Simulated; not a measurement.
**AlO2: from a guess to a relaxed structure**

The task: take a trial cell of AlO2 to zero force and stress.

Program: an electronic-structure code. Level of theory: DFT PBE, scalar-relativistic, plane waves, PAW. These are calculated values, not measurements.

## Step 1: The system as given

Symmetry: Fd-3m, No. 227, cubic system. The conventional cell has a = 6.791 Å, b = 6.791 Å, c = 6.791 Å, α = 90.00°, β = 90.00°, γ = 90.00°. Al (site symmetry -43m) has 12 O at 2.82 Å and 4 Al at 2.94 Å as nearest neighbours. O (site symmetry -3m) has 6 O at 2.40 Å and 6 Al at 2.82 Å as nearest neighbours.

As a file:

```cif
data_structure
_symmetry_space_group_name_H-M 'P 1'
_symmetry_Int_Tables_number 1
_cell_length_a 4.8016
_cell_length_b 4.8016
_cell_length_c 4.8016
_cell_angle_alpha 60.000
_cell_angle_beta 60.000
_cell_angle_gamma 60.000
_cell_volume 78.28
loop_
_atom_site_label
_atom_site_type_symbol
_atom_site_fract_x
_atom_site_fract_y
_atom_site_fract_z
_atom_site_occupancy
Al1 Al 0.25000 0.25000 0.25000 1
Al2 Al 0.00000 0.00000 0.00000 1
O1 O 0.62500 0.12500 0.62500 1
O2 O 0.62500 0.62500 0.12500 1
O3 O 0.12500 0.62500 0.62500 1
O4 O 0.62500 0.62500 0.62500 1
```

Recipe of the guess: species swapped into a database cell of TiBe2 (Fd-3m, No. 227), with Al on the Ti sites and O on the Be sites. Its size is a rough estimate.

## Step 2: The guess as it stands, on a coarse mesh

The input, input.yaml:

```yaml
crystal:
  lattice:
    - [0.0, 3.39527006, 3.39527006]
    - [3.39527006, 0.0, 3.39527006]
    - [3.39527006, 3.39527006, 0.0]
  atoms:
    - { symbol: Al, position: [0.25, 0.25, 0.25] }
    - { symbol: Al, position: [0.0, 0.0, 0.0] }
    - { symbol: O, position: [0.625, 0.125, 0.625] }
    - { symbol: O, position: [0.625, 0.625, 0.125] }
    - { symbol: O, position: [0.125, 0.625, 0.625] }
    - { symbol: O, position: [0.625, 0.625, 0.625] }
basis:
  ecutwfc: 420
kpoints:
  mp_grid: { grid: [4, 4, 4] }
hamiltonian:
  xc: pbe
scf:
  occupations: { method: gaussian, width: 0.1 }
  lower_state_search: "off"
output:
  forces: true
  stress: true
  eigenvalues: true
```

Started as:

```
$ dft run input.yaml --threads 1 --pin off --max-ram 2560MiB --backend cpu --events-out ev --progress --plain --runs-dir out
```

Standard output, shortened:

```text
[...]
SCF converged after 6 iterations
Free energy (F): -3329.140453 eV
[...]
E sigma→0 (E₀):  -3329.127079 eV
Entropy (-TS):   -0.026748 eV (-4.458 meV/atom)
Fermi energy:    4.480080 eV
[...]
--- Forces (eV/Å), atoms counted from 1 ---
  atom   1  Al     0.00000000     0.00000000     0.00000000
  atom   2  Al     0.00000000    -0.00000000     0.00000000
  atom   3  O      0.00000000    -0.00000000    -0.00000000
  atom   4  O      0.00000000    -0.00000000     0.00000000
  atom   5  O      0.00000000    -0.00000000     0.00000000
  atom   6  O      0.00000000     0.00000000    -0.00000000
[...]
--- Stress (GPa, compression-positive) ---
      -18.182548      -0.000000       0.000000
       -0.000000     -18.182548       0.000000
        0.000000      -0.000000     -18.182548
  P = ⅓ Tr σ = -18.1825 GPa (-181.825 kbar)
--- Band table (eV; the first three rows and the last of 8) ---
  k-point 0: bands = ["-13.9753", "-11.5844", "-11.5844", "-11.5844", "-0.7903", "-0.1699", "0.2328", "0.2328", "0.2328", "1.4064", "1.4064", "4.3994", "4.3994", "4.3994", "5.0337", "5.0337", "5.0337", "6.1542", "6.1542", "6.1542", "6.7300"]
[...]
```

Run time: 1.1 s. Hardware: 1 thread of Arm Neoverse V1, shared host; peak memory 0.29 GiB.

From the probe: pressure -18.2 GPa, largest force 0.00 eV/Å, gap on this mesh none (metal). A guess like this is first relaxed loosely on the coarse mesh.

## Step 3: Spin check on a coarse mesh

The input, input.yaml:

```yaml
crystal:
  lattice:
    - [0.0, 3.39527006, 3.39527006]
    - [3.39527006, 0.0, 3.39527006]
    - [3.39527006, 3.39527006, 0.0]
  atoms:
    - { symbol: Al, position: [0.25, 0.25, 0.25] }
    - { symbol: Al, position: [0.0, 0.0, 0.0] }
    - { symbol: O, position: [0.625, 0.125, 0.625], spin: 1.0 }
    - { symbol: O, position: [0.625, 0.625, 0.125], spin: 1.0 }
    - { symbol: O, position: [0.125, 0.625, 0.625], spin: 1.0 }
    - { symbol: O, position: [0.625, 0.625, 0.625], spin: 1.0 }
basis:
  ecutwfc: 420
kpoints:
  mp_grid: { grid: [4, 4, 4] }
hamiltonian:
  xc: pbe
scf:
  occupations: { method: gaussian, width: 0.1 }
  lower_state_search: "off"
output:
  forces: true
  stress: true
  eigenvalues: true
  populations: true
magnetization:
  spin_polarized: true
```

Started as:

```
$ dft run input.yaml --threads 1 --pin off --max-ram 2560MiB --backend cpu --events-out ev --progress --plain --runs-dir out
```

Standard output, shortened:

```text
[...]
SCF converged after 12 iterations
Magnetization: 5.4118 μB (17.7059 up, 12.2941 down)
Absolute magnetization: 5.5001 μB (∫|ρ↑−ρ↓|, with the PAW one-centre terms)
Spin contamination: 0.0661 ħ² per cell (⟨S²⟩ above its minimum at these occupations)
Per-site moments (μB) at R_I (Å): [(0.11355312544636133, 1.1612738002539575), (0.11355312544636093, 1.1612738002539575), (1.2727542097084925, 0.9903376243965832), (1.2727542097084918, 0.9903376243965832), (1.2727542097084938, 0.9903376243965832), (1.2727542097084936, 0.9903376243965832)]
Free energy (F): -3329.587833 eV
[...]
E sigma→0 (E₀):  -3329.580988 eV
Entropy (-TS):   -0.013689 eV (-2.281 meV/atom)
Fermi energy:    4.289253 eV
[...]
--- Forces (eV/Å), atoms counted from 1 ---
  atom   1  Al    -0.00000000    -0.00000000    -0.00000000
  atom   2  Al    -0.00000000    -0.00000000    -0.00000000
  atom   3  O      0.00000000    -0.00000000     0.00000000
  atom   4  O      0.00000000     0.00000000    -0.00000000
  atom   5  O      0.00000000    -0.00000000     0.00000000
  atom   6  O      0.00000000    -0.00000000     0.00000000
[...]
--- Stress (GPa, compression-positive) ---
       -9.962065       0.000000      -0.000000
        0.000000      -9.962065      -0.000000
        0.000000       0.000000      -9.962065
  P = ⅓ Tr σ = -9.9621 GPa (-99.621 kbar)
--- Band table (eV; the first three rows and the last of 16) ---
[... band rows left out ...]
[...]
--- Löwdin populations: 6 sites ---
  site symbol       q [e]    m [muB]
     0     Al      2.3418     0.0819
     1     Al      2.3418     0.0819
     2      O      6.2873     1.3181
     3      O      6.2873     1.3181
     4      O      6.2873     1.3181
     5      O      6.2873     1.3181
  spilling = 0.005571 (of n_electrons = 30.000000)
```

Wall time 3.1 s (1 thread of Arm Neoverse V1, shared host); peak memory 0.3 GiB.

Site by site:

```csv
atom,moment in the atom's sphere (μB),Löwdin electrons
Al1,0.11,2.34
Al2,0.11,2.34
O3,1.27,6.29
O4,1.27,6.29
O5,1.27,6.29
O6,1.27,6.29
```

The Löwdin counts miss 0.17 of the 30 electrons, which the atomic orbitals do not span, so they are no charges.

The same cell is solved with trial moments on O. The largest site moment that stays is 1.27 μB and the cell's total 5.41 μB. 

## Step 4: A loose first relaxation

Edit input.yaml of step 3 so:

```diff
@@ -28 +28,6 @@
   spin_polarized: true
+relax:
+  adjacent_minimum: "off"
+  f_tol: 0.04
+  max_steps: 70
+  cell: { stress_tol: 0.4 }
```

Started as:

```
$ dft run input.yaml --threads 1 --pin off --max-ram 2560MiB --backend cpu --events-out ev --progress --plain --runs-dir out
```

Standard output:

```text
Warning: RAYON_NUM_THREADS=1 ignored (pool sized by the plan → 1); use --threads N
Engine: dft, aarch64-unknown-linux-gnu
Pseudopotentials: kind: paw
Pseudopotential: Al, paw, valence charge 3, recommended cutoff 420 eV (normal), Al.paw
Pseudopotential: O, paw, valence charge 6, recommended cutoff 420 eV (normal), O.paw
Functional definition: PBE
  parameter kappa = 0.804
  parameter beta = 0.06672455060314922
  exchange = pbe_x(kappa = kappa, mu = beta*pi^2/3)
  correlation = pbe_c(beta = beta)
Crystal: 6 atoms, lattice volume = 78.280 Å³
Basis set: ecut = 420 eV, 1471 PW (Γ), exchange–correlation on 72×72×72 points (8 copies of the dense FFT grid, shifted against one another)
Bands: 23, of which v1, the nominal top of the filled ones, is band 15 counted from 1 (14 counted from 0)
Symmetry: 48 space group operations
Space group: Fd-3m (ITA 227), of the structure as read, at distance tolerance 4.3e-5 Å
Magnetic group: BNS 227.128 (UNI 1630), of the structure as read, at distance tolerance 4.3e-5 Å
k-points: 8 of 64
Non-local potential: Al, projectors of the file, l = 0: 2, l = 1: 2, l = 2: 1
Non-local potential: O, projectors of the file, l = 0: 2, l = 1: 2, l = 2: 1
PAW form: soft (Blöchl's): semilocal exchange-correlation on the pseudo side does not see the compensation charge
PAW one-centre angular grid: Al, 110 points (default); XC on 64 Gauss nodes
PAW one-centre angular grid: O, 110 points (default); XC on 64 Gauss nodes
Starting moments: Σ|m| = 4 μB on 4 of 6 sites
Initial wavefunctions: pseudopotential atomic-orbital guess
Functional: x = pbe(κ = 0.804, μ = 0.2195149727645171), c = pbe(β = 0.06672455060314922)
SCF iter   1: F=—  HF=-3329.439281 eV  |F-HF|=—  |Δ(HF+E_count)|=         —  Δρ=2.71e-2 (↑2.71e-2 ↓2.57e-2)  dr2=1.67e0  dr2_m=3.29e-1  M=3.958 μB ∫|m|=4.030 μB  β_m=1.00  ethr=3.10e-3  ⟨swp⟩=6.2  Hψ=1767  notcnv=0
preconditioner: auto → Kerker (q_TF=auto, 2.325 Å⁻¹)  [metal: Δε(μ)=0.025 eV  Ē_g=10.051 eV  σ=0.100 eV  W_gap=0.14  n_scr=14 (ndim 8)  ℏωp=23.0 eV  f_vac=0.000  D(μ)=6.60/eV (n_scr^D=64)]
spin=Collinear: Kerker preconditioning applied to the charge; magnetization (m = ρ↑ − ρ↓) channel mixes plain (no charge-response kernel on spin).
SCF iter   2: F=—  HF=-3329.377205 eV  |F-HF|=—  |Δ(HF+E_count)|=   6.21e-2  Δρ=1.39e-2 (↑1.26e-2 ↓1.39e-2)  dr2=4.43e-1  dr2_m=7.25e-2  M=4.375 μB ∫|m|=4.444 μB  β_m=1.00  ethr=3.10e-3  ⟨swp⟩=2.3  Hψ=669  notcnv=0  defer=30
SCF iter   3: F=—  HF=-3329.374900 eV  |F-HF|=—  |Δ(HF+E_count)|=   2.30e-3  Δρ=1.50e-2 (↑7.70e-3 ↓1.50e-2)  dr2=8.74e-2  dr2_m=7.69e-2  M=4.982 μB ∫|m|=5.021 μB  β_m=1.00  ethr=1.48e-3  ⟨swp⟩=2.0  Hψ=411  notcnv=0  defer=31
SCF iter   4: F=—  HF=-3329.429629 eV  |F-HF|=—  |Δ(HF+E_count)|=   5.47e-2  Δρ=7.61e-3 (↑7.61e-3 ↓5.84e-3)  dr2=8.42e-3  dr2_m=3.07e-2  M=5.316 μB ∫|m|=5.355 μB  β_m=1.00  ethr=2.91e-4  ⟨swp⟩=2.5  Hψ=667  notcnv=0  defer=31
SCF iter   5: F=—  HF=-3329.486866 eV  |F-HF|=—  |Δ(HF+E_count)|=   5.72e-2  Δρ=2.99e-3 (↑2.99e-3 ↓2.56e-3)  dr2=2.73e-3  dr2_m=4.78e-3  M=5.404 μB ∫|m|=5.454 μB  β_m=1.00  ethr=2.81e-5  ⟨swp⟩=2.2  Hψ=655  notcnv=0  defer=31
SCF iter   6: F=—  HF=-3329.527297 eV  |F-HF|=—  |Δ(HF+E_count)|=   4.04e-2  Δρ=1.11e-3 (↑4.80e-4 ↓1.11e-3)  dr2=8.67e-4  dr2_m=3.83e-4  M=5.407 μB ∫|m|=5.468 μB  β_m=0.30  ethr=9.11e-6  ⟨swp⟩=2.4  Hψ=688  notcnv=0  defer=31
Mixer restart at iter 6: flushing history
spin-set hold released at iteration 6 (site moments contracting): the magnetisation degrees of freedom join the quasi-Newton model from the next iteration; the mixer history was flushed
SCF iter   7: F=—  HF=-3329.556703 eV  |F-HF|=—  |Δ(HF+E_count)|=   2.94e-2  Δρ=9.60e-4 (↑7.92e-4 ↓9.60e-4)  dr2=3.78e-4  dr2_m=5.16e-4  M=5.408 μB ∫|m|=5.474 μB  β_m=0.65  ethr=2.89e-6  ⟨swp⟩=2.0  Hψ=560  notcnv=0  defer=31
SCF iter   8: F=—  HF=-3329.587764 eV  |F-HF|=—  |Δ(HF+E_count)|=   3.11e-2  Δρ=8.15e-4 (↑3.83e-4 ↓8.15e-4)  dr2=4.04e-4  dr2_m=2.48e-4  M=5.413 μB ∫|m|=5.495 μB  β_m=0.74  ethr=1.26e-6  ⟨swp⟩=2.1  Hψ=643  notcnv=0  defer=31
SCF iter   9: F=—  HF=-3329.587812 eV  |F-HF|=—  |Δ(HF+E_count)|=   4.80e-5  Δρ=4.07e-4 (↑4.07e-4 ↓1.76e-4)  dr2=4.55e-5  dr2_m=5.56e-5  M=5.412 μB ∫|m|=5.497 μB  β_m=0.87  ethr=1.26e-6  ⟨swp⟩=1.6  Hψ=485  notcnv=0  defer=30
SCF iter  10: F=—  HF=-3329.587832 eV  |F-HF|=—  |Δ(HF+E_count)|=   1.98e-5  Δρ=8.40e-5 (↑8.40e-5 ↓6.27e-5)  dr2=4.88e-6  dr2_m=3.26e-6  M=5.412 μB ∫|m|=5.499 μB  β_m=0.93  ethr=1.52e-7  ⟨swp⟩=2.2  Hψ=542  notcnv=0  defer=30
SCF iter  11: F=—  HF=-3329.587833 eV  |F-HF|=—  |Δ(HF+E_count)|=   9.99e-7  Δρ=9.33e-6 (↑9.04e-6 ↓9.33e-6)  dr2=2.70e-7  dr2_m=2.92e-8  M=5.412 μB ∫|m|=5.499 μB  β_m=0.97  ethr=1.63e-8  ⟨swp⟩=2.3  Hψ=562  notcnv=0  defer=30
SCF iter  12: F=-3329.587833 eV  HF=-3329.587833 eV  |F-HF|=1.49e-9  |Δ(HF+E_count)|=   2.97e-8  Δρ=8.85e-7 (↑8.85e-7 ↓8.72e-7)  dr2=3.81e-9  dr2_m=5.19e-11  M=5.412 μB ∫|m|=5.499 μB  ethr=3.33e-10  ⟨swp⟩=8.2  Hψ=1383  notcnv=0
SCF 1 converged in 12 iterations: F = -3329.587833 eV  dr2 = 3.81e-9
relax step   1: F+E_penalty+E_count = -3329.58783280 eV  Δ(F+E_penalty+E_count) = +0.000e0 eV  max|allowed force component| = 1.388e-17 eV/Å  Δτ_max = 0.0000 Å  P = -9.962 GPa  Ω = 78.280 Å³  (12 SCF iters, dr2 threshold 1.00e-7 eV, accepted)
[... from here on, the SCF cycles and remarks between the steps are left out ...]
relax step   2: F+E_penalty+E_count = -3330.06894869 eV  Δ(F+E_penalty+E_count) = -4.811e-1 eV  max|allowed force component| = 1.927e-16 eV/Å  Δτ_max = 0.0000 Å  P = -3.249 GPa  Ω = 67.381 Å³  energy of the carried Pulay correction = +4.633e-2 eV  (9 SCF iters, dr2 threshold 6.00e-7 eV, accepted)
relax step   3: F+E_penalty+E_count = -3330.39147974 eV  Δ(F+E_penalty+E_count) = -3.225e-1 eV  max|allowed force component| = 3.115e-16 eV/Å  Δτ_max = 0.0000 Å  P = -3.427 GPa  Ω = 63.135 Å³  energy of the carried Pulay correction = +6.632e-2 eV  (34 SCF iters, dr2 threshold 6.00e-7 eV, accepted)
relax step   4: F+E_penalty+E_count = -3329.98829154 eV  Δ(F+E_penalty+E_count) = +4.032e-1 eV  max|allowed force component| = 1.943e-16 eV/Å  Δτ_max = 0.0000 Å  P = +22.336 GPa  Ω = 53.726 Å³  energy of the carried Pulay correction = +1.152e-1 eV  (11 SCF iters, dr2 threshold 6.00e-7 eV, rejected (line search))
relax step   5: F+E_penalty+E_count = -3330.41739771 eV  Δ(F+E_penalty+E_count) = -2.592e-2 eV  max|allowed force component| = 2.621e-16 eV/Å  Δτ_max = 0.0000 Å  P = -0.729 GPa  Ω = 61.699 Å³  energy of the carried Pulay correction = +7.336e-2 eV  (17 SCF iters, accepted)
relax step   6: F+E_penalty+E_count = -3330.41996342 eV  Δ(F+E_penalty+E_count) = -2.566e-3 eV  max|allowed force component| = 2.190e-16 eV/Å  Δτ_max = 0.0000 Å  P = -0.015 GPa  Ω = 61.347 Å³  energy of the carried Pulay correction = +7.510e-2 eV  (8 SCF iters, dr2 threshold 6.00e-7 eV, accepted)
relax step   7: F+E_penalty+E_count = -3330.39735903 eV  Δ(F+E_penalty+E_count) = +2.260e-2 eV  max|allowed force component| = 3.331e-16 eV/Å  Δτ_max = 0.0000 Å  P = -0.814 GPa  Ω = 61.347 Å³  stress off target by 8.14e-1 GPa  SCF on the basis re-selected at this cell (its energy is not comparable with the rows above)  (8 SCF iters)
relax step   8: F+E_penalty+E_count = -3330.40026988 eV  Δ(F+E_penalty+E_count) = -2.911e-3 eV  max|allowed force component| = 3.069e-16 eV/Å  Δτ_max = 0.0000 Å  P = +0.034 GPa  Ω = 60.962 Å³  energy of the carried Pulay correction = +1.967e-3 eV  (8 SCF iters, dr2 threshold 6.00e-7 eV, accepted)
relax step   9: F+E_penalty+E_count = -3330.39845103 eV  Δ(F+E_penalty+E_count) = +1.819e-3 eV  max|allowed force component| = 3.577e-16 eV/Å  Δτ_max = 0.0000 Å  P = -0.012 GPa  Ω = 60.962 Å³  stress off target by 1.18e-2 GPa  SCF on the basis re-selected at this cell (its energy is not comparable with the rows above)  (7 SCF iters)
basis re-selected at this cell: Δ(F+E_penalty+E_count) = +1.819e-3 eV, ΔP = -0.046 GPa vs the last step (what re-selecting the basis moved, of the pressure what is left beyond the Pulay correction that the steps carried, after the strain that the cell walked since its last selection, with what the two solves' SCF thresholds leave and, on support functions, any second-order correction that the steps lacked; it is no measure of the basis error at this ecutwfc). This SCF's stress stands 1.18e-2 GPa from its target on what of the cell is left free (relax.cell.stress_tol is 4.00e-1 GPa) and its largest allowed force component is 3.58e-16 eV/Å (relax.f_tol is 4.00e-2 eV/Å): within both
SCF converged after 7 iterations
Magnetization: 0.3791 μB (15.1896 up, 14.8104 down)
Absolute magnetization: 0.6020 μB (∫|ρ↑−ρ↓|, with the PAW one-centre terms)
Spin contamination: 0.0415 ħ² per cell (⟨S²⟩ above its minimum at these occupations)
Per-site moments (μB) at R_I (Å): [(-0.031007171431417766, 1.068404788149637), (-0.031007171431417707, 1.0684047881496372), (0.11888373058523334, 0.911138664765067), (0.11888373058523352, 0.911138664765067), (0.11888373058523344, 0.911138664765067), (0.11888373058523345, 0.911138664765067)]
Free energy (F): -3330.398451 eV
Harris-Foulkes:  -3330.398451 eV  (|F-HF|=2.00e-11)
Internal energy: -3330.384597 eV  (E = F + TS)
E sigma→0 (E₀):  -3330.391524 eV
Entropy (-TS):   -0.013854 eV (-2.309 meV/atom)
Fermi energy:    7.692439 eV
--- Per-component energies (eV) ---
  E_band       = 10.622913
  E_kinetic    = 725.861755
  E_local      = -1444.211907  (includes V_loc(G=0)·N_el)
  E_nonlocal   = 212.914154
  E_hartree    = 542.039985
  E_xc         = -368.734570
  E_vxc        = -426.935013  (∫ρ·V_xc dr)
  E_paw        = -1558.886511  (= ΣΔE_a)
  E_vpaw       = -141.094497  (= ΣTr[D̂ρ^β])
  E_aug_tail   = 0.008704  (compensation charges beyond the density's cutoff)
  E_ewald      = -1439.376206
  E_smearing   = -0.013854  (= −TS)
  E_closure    = -0.000000  (closes the sum)
  Σ components = -3330.398451   (vs F -3330.398451, Δ=0.00e0)
--- Forces (eV/Å), atoms counted from 1 ---
  atom   1  Al     0.00000000     0.00000000     0.00000000
  atom   2  Al    -0.00000000    -0.00000000    -0.00000000
  atom   3  O      0.00000000     0.00000000    -0.00000000
  atom   4  O      0.00000000     0.00000000    -0.00000000
  atom   5  O      0.00000000    -0.00000000     0.00000000
  atom   6  O      0.00000000    -0.00000000    -0.00000000
  max |Σ_I F_I| component: 1.11e-16 eV/Å
--- Stress (GPa, compression-positive) ---
       -0.011755      -0.000000      -0.000000
        0.000000      -0.011755       0.000000
       -0.000000       0.000000      -0.011755
  P = ⅓ Tr σ = -0.0118 GPa (-0.118 kbar)
--- Band table (eV; the first three rows and the last of 16) ---
  k-point 0 ↑: bands = ["-12.8752", "-9.0068", "-9.0068", "-9.0068", "0.2901", "1.6880", "1.6880", "1.6880", "2.7970", "3.2414", "3.2414", "7.4939", "7.4939", "7.4939", "8.3175", "8.3175", "8.3175", "9.0992", "9.0992", "9.0992", "11.7603", "16.9462", "16.9462"]
  k-point 1 ↑: bands = ["-12.5402", "-9.6289", "-9.0429", "-9.0429", "0.3966", "1.2846", "1.9742", "1.9742", "3.2593", "3.2593", "4.6253", "6.6502", "6.6502", "7.0754", "7.5099", "8.0754", "8.2416", "8.2416", "10.1929", "10.1929", "13.8225", "15.8782", "16.6384"]
  k-point 2 ↑: bands = ["-12.0136", "-10.4145", "-9.0783", "-9.0783", "-0.1093", "1.9931", "1.9931", "2.5042", "4.2939", "4.2939", "5.0780", "5.0780", "5.2906", "5.9047", "7.5251", "8.2288", "8.2438", "8.2438", "11.3871", "11.3871", "12.6425", "16.3273", "16.3273"]
  k-point 7 ↓: bands = ["-10.9935", "-10.9935", "-9.0062", "-9.0062", "0.7498", "0.7498", "2.6467", "2.6467", "4.6883", "4.6883", "4.7695", "4.7695", "6.5904", "6.5904", "7.9701", "7.9701", "8.6172", "8.6172", "10.6110", "10.6110", "15.2796", "15.2796", "16.7334"]
--- Relaxed structure (7 steps of the walk, 6 accepted, 2 SCFs on fresh bases) ---
  F+E_penalty+E_count = -3330.39845103 eV   max|allowed force component| = 3.577e-16 eV/Å   (the final SCF, on the basis selected at the relaxed cell)
  cell:  # Å, volume = 60.9616 Å³
    - [1.655995957295584e-34, 3.123744622820052, 3.123744622820052]
    - [3.123744622820052, 3.3756839251888104e-34, 3.123744622820052]
    - [3.123744622820052, 3.123744622820052, 6.942444394820241e-34]
  atoms:
    - { symbol: Al, position: [0.25, 0.25, 0.25] }
    - { symbol: Al, position: [-8.73124143882407e-34, 1.1063224419168194e-33, -9.730649526961148e-35] }
    - { symbol: O, position: [0.6249999999999999, 0.1250000000000001, 0.6249999999999999] }
    - { symbol: O, position: [0.6249999999999999, 0.6249999999999999, 0.1250000000000001] }
    - { symbol: O, position: [0.1250000000000001, 0.6249999999999999, 0.6249999999999999] }
    - { symbol: O, position: [0.6249999999999999, 0.6249999999999999, 0.6249999999999999] }
--- Löwdin populations: 6 sites ---
  site symbol       q [e]    m [muB]
     0     Al      2.1933    -0.0541
     1     Al      2.1933    -0.0541
     2      O      6.3488     0.1236
     3      O      6.3488     0.1236
     4      O      6.3488     0.1236
     5      O      6.3488     0.1236
  spilling = 0.007278 (of n_electrons = 30.000000)
```

It took 29 s on 1 thread of Arm Neoverse V1, shared host; peak memory 0.33 GiB.

Step by step:

| step | E - E(step 1) (eV/cell) | largest force component (eV/Å) | pressure (GPa) | volume (Å³) |
| --- | --- | --- | --- | --- |
| 1 | 0.0000 | 0.0000 | -9.96 | 78.28 |
| 2 | -0.4811 | 0.0000 | -3.25 | 67.38 |
| 3 | -0.8036 | 0.0000 | -3.43 | 63.14 |
| 4 | -0.4005 | 0.0000 | 22.34 | 53.73 |
| 5 | -0.8296 | 0.0000 | -0.73 | 61.70 |
| 6 | -0.8321 | 0.0000 | -0.02 | 61.35 |
| 7 | -0.8095 | 0.0000 | -0.81 | 61.35 |
| 8 | -0.8124 | 0.0000 | 0.03 | 60.96 |
| 9 | -0.8106 | 0.0000 | -0.01 | 60.96 |

Step 1 is the start. Steps 7, 9 each repeat the geometry before them on a plane-wave basis chosen anew, so the energy can jump there without any move. Step 4 was tried and not accepted.

Lengths and angles in the start's conventional setting:

|  | before | after | change |
| --- | --- | --- | --- |
| a (Å) | 6.791 | 6.247 | -8.0 % |
| b (Å) | 6.791 | 6.247 | -8.0 % |
| c (Å) | 6.791 | 6.247 | -8.0 % |
| volume (Å³/atom) | 13.05 | 10.16 | -22.1 % |
| shortest distance (Å) | 2.401 | 2.209 | -8.0 % |
| space group (0.01 Å) | Fd-3m | Fd-3m | same |

Forces and stress were held to the start's 48 operations: a distortion of lower symmetry was not tested.

By site:

| atom | moment in the atom's sphere (μB) | Löwdin electrons |
| --- | --- | --- |
| Al1 | -0.03 | 2.19 |
| Al2 | -0.03 | 2.19 |
| O3 | 0.12 | 6.35 |
| O4 | 0.12 | 6.35 |
| O5 | 0.12 | 6.35 |
| O6 | 0.12 | 6.35 |

The Löwdin counts miss 0.22 of the 30 electrons, which the atomic orbitals do not span, so they are no charges.

(Continued in part 2 of 2.)
